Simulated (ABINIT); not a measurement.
# HfTeS (P3m1) in ABINIT: reference runs, part 2 of 2

ABINIT 10.8.3 (patched build). The steps go on from the part before.

## Step 4: Single point, PBEsol (atoms moved at random, drawn with an rms of 0.05 Å)

Input file run.abi:

```
pp_dirpath "./"
pseudos "Hf.upf, Te.upf, S.upf"

acell 3.8153823525 3.8153823525 6.6061161862 Angstrom
rprim
     1.0000000000     0.0000000000     0.0000000000
    -0.5000000000     0.8660254038     0.0000000000
     0.0000000000     0.0000000000     1.0000000000
ntypat 3
znucl 72 52 16
natom 3
typat 1 2 3
xcart
    -0.0023159371     2.1931284666     0.1814303749
    -0.0020526757     0.0754220810     4.9632609702
     1.9555360710     1.0724302247     1.4812564019 Angstrom
chkprim 0
chksymtnons 0
tolsym 1.0e-6

ecut 1088.455450 eV

kptopt 1
ngkpt 8 8 4
nshiftk 1
shiftk 0.0 0.0 0.0

ixc -116133

nband 21
occopt 3
tsmear 0.05 eV

nstep 100
tolvrs 1.0e-10

iomode 3
prtwf 0
prtden 0
prteig 0
prtebands 0
enunit 1
```

Potentials or basis: PseudoDojo NC SR PBEsol v0.4.1 standard.

Started as:

```bash
$ abinit run.abi > log 2>&1
```

run.abo:

```text
.Version 10.8.3 of ABINIT
 Symmetries : space group P1 (#  1); Bravais aP (primitive triclinic)
================================================================================
 Values of the parameters that define the memory need of the present run
     intxc =       0    ionmov =       0      iscf =       7    lmnmax =       8
     lnmax =       8     mgfft =      72  mpssoang =       4    mqgrid =    3555
     natom =       3  nloc_mem =       1    nspden =       1   nspinor =       1
    nsppol =       1      nsym =       1    n1xccc =    2501    ntypat =       3
    occopt =       3   xclevel =       2
       mpw =        6814          nfft =      145800          nkpt =         132
================================================================================
================================================================================

--------------------------------------------------------------------------------
------------- Echo of variables that govern the present computation ------------
--------------------------------------------------------------------------------
 -outvars: echo values of preprocessed input variables --------
            acell      7.2100277118E+00  7.2100277118E+00  1.2483750348E+01 Bohr
              amu      1.78490000E+02  1.27600000E+02  3.20660000E+01
          chkprim           0
      chksymtnons           0
             ecut      4.00000000E+01 Hartree
           enunit           1
                       outvar_i_n : Printing only first  50 k-points.
              ixc     -116133
                       outvar_i_n : Printing only first  50 k-points.
         kptrlatt        8    0    0      0    8    0      0    0    4
          kptrlen      4.99350014E+01
            natom           3
            nband          21
            ngfft          45      45      72
             nkpt         132
            nstep         100
             nsym           1
           ntypat           3
                       prtocc : prtvol=0, do not print more k-points.
           occopt           3
           prtden           0
        prtebands           0
           prteig           0
            prtwf           0
            rprim      1.0000000000E+00  0.0000000000E+00  0.0000000000E+00
                      -5.0000000000E-01  8.6602540380E-01  0.0000000000E+00
                       0.0000000000E+00  0.0000000000E+00  1.0000000000E+00
          spgroup           1
           tolsym      1.00000000E-06
           tolvrs      1.00000000E-10
[... 144 lines left out ...]
 frms,max,avg= 6.1721818E-03 1.2585815E-02  -7.050E-09 -2.445E-09 -2.984E-07 h/b

 cartesian forces (eV/Angstrom) at end:
    1      0.12281589097688     0.09382800497149     0.64718862053190
    2      0.09129309747035    -0.33661671570756    -0.44192748139795
    3     -0.21410898844722     0.24278871073608    -0.20526113913395
 frms,max,avg= 3.1738635E-01 6.4718862E-01  -3.625E-07 -1.257E-07 -1.535E-05 e/A
 length scales=  7.210027711847  7.210027711847 12.483750347844 bohr
              =  3.815382352500  3.815382352500  6.606116186200 angstroms
 Fermi (or HOMO) energy (eV) =   5.36037   Average Vxc (eV)=  -9.80313
 Eigenvalues (   eV  ) for nkpt= 132  k points:
 kpt#   1, nband= 21, wtk=  0.00391, kpt=  0.0000  0.0000  0.0000 (reduced coord)
 -57.71960  -31.03962  -31.03441  -31.01007  -31.00565  -30.99218  -26.33329  -26.29248
 -26.28474   -8.29361   -6.12906   -0.04897    1.63936    1.71083    4.27940    5.34483
   5.44008    6.09563    6.20038    6.70326    8.55624
 prteigrs : prtvol=0 or 1, do not print more k-points.

--- !EnergyTerms
iteration_state     : {dtset: 1, }
comment             : Components of total free energy in Hartree
kinetic             :  7.51013323712025E+01
hartree             :  4.77050665259481E+01
xc                  : -4.16819459995147E+01
Ewald energy        : -9.25697998030334E+01
psp_core            :  4.08568369235674E+00
local_psp           : -1.39436101923562E+02
non_local_psp       : -2.54106235507029E+01
internal            : -1.72206388687305E+02
'-kT*entropy'       : -2.03257364167712E-04
total_energy        : -1.72206591944670E+02
total_energy_eV     : -4.68598008751044E+03
band_energy         : -2.14852450435184E+01
...

 Cartesian components of stress tensor (hartree/bohr^3)
  sigma(1 1)=  9.48168814E-05  sigma(3 2)= -5.97152861E-05
  sigma(2 2)=  4.96863850E-05  sigma(3 1)=  2.86106090E-05
  sigma(3 3)= -1.64489309E-05  sigma(2 1)= -1.13118868E-05

-Cartesian components of stress tensor (GPa)         [Pressure= -1.2558E+00 GPa]
- sigma(1 1)=  2.78960896E+00  sigma(3 2)= -1.75688437E+00
- sigma(2 2)=  1.46182392E+00  sigma(3 1)=  8.41753178E-01
- sigma(3 3)= -4.83944255E-01  sigma(2 1)= -3.32807201E-01

== END DATASET(S) ==============================================================
================================================================================

 -outvars: echo values of variables after computation  --------
            acell      7.2100277118E+00  7.2100277118E+00  1.2483750348E+01 Bohr
           etotal     -1.7220659194E+02
            fcart      2.3883888167E-03  1.8246641863E-03  1.2585814843E-02
                       1.7753680840E-03 -6.5461528873E-03 -8.5941212166E-03
                      -4.1637569007E-03  4.7214887010E-03 -3.9916936263E-03
            rprim      1.0000000000E+00  0.0000000000E+00  0.0000000000E+00
                      -5.0000000000E-01  8.6602540380E-01  0.0000000000E+00
                       0.0000000000E+00  0.0000000000E+00  1.0000000000E+00
           strten      9.4816881426E-05  4.9686385019E-05 -1.6448930895E-05
                      -5.9715286127E-05  2.8610608983E-05 -1.1311886843E-05
           xangst     -2.3159371000E-03  2.1931284666E+00  1.8143037490E-01
                      -2.0526757000E-03  7.5422081000E-02  4.9632609702E+00
                       1.9555360710E+00  1.0724302247E+00  1.4812564019E+00
             xred      3.3126099999E-01  6.6373599999E-01  2.7463999994E-02
                       1.0874999996E-02  2.2825999989E-02  7.5131300000E-01
                       6.7482200001E-01  3.2456399999E-01  2.2422500001E-01
 Calculation completed.
```

What came out:

* Free energy: -4685.9801 eV
* Pressure: -1.3 GPa
* Largest force: 0.665 eV/Å
* Band gap on the k mesh: none (metal or under the smearing width)
* Valence electrons inside the program's atomic spheres: Hf 8.36; Te 11.98; S 3.92

Forces on the atoms (eV/Å):
```
Hf   0.123  0.094  0.647
Te   0.091 -0.337 -0.442
S   -0.214  0.243 -0.205
```

## Step 5: Summary

```tsv
task	cell	gap on the mesh (eV)	pressure (GPa)	largest force (eV/Å)
single point	as given	none	-1.9	0.15
equation of state	as given	-	-	-
single point	atoms moved at random, drawn with an rms of 0.05 Å	none	-1.3	0.67
```

Alike in all rows: level PBEsol; potentials or basis PseudoDojo NC SR PBEsol v0.4.1 standard; no spin polarisation; k mesh 8 × 8 × 4; cutoff (eV) 1088; smearing fermi-dirac 0.05 eV.

Caveats: this functional lacks dispersion, which binds the layers, so the pressure and a relaxed spacing across them are unreliable (some runs); pressures at fixed basis lie under the slope of the energies (some runs).

Absolute energies hang on the potentials; compare differences alone.
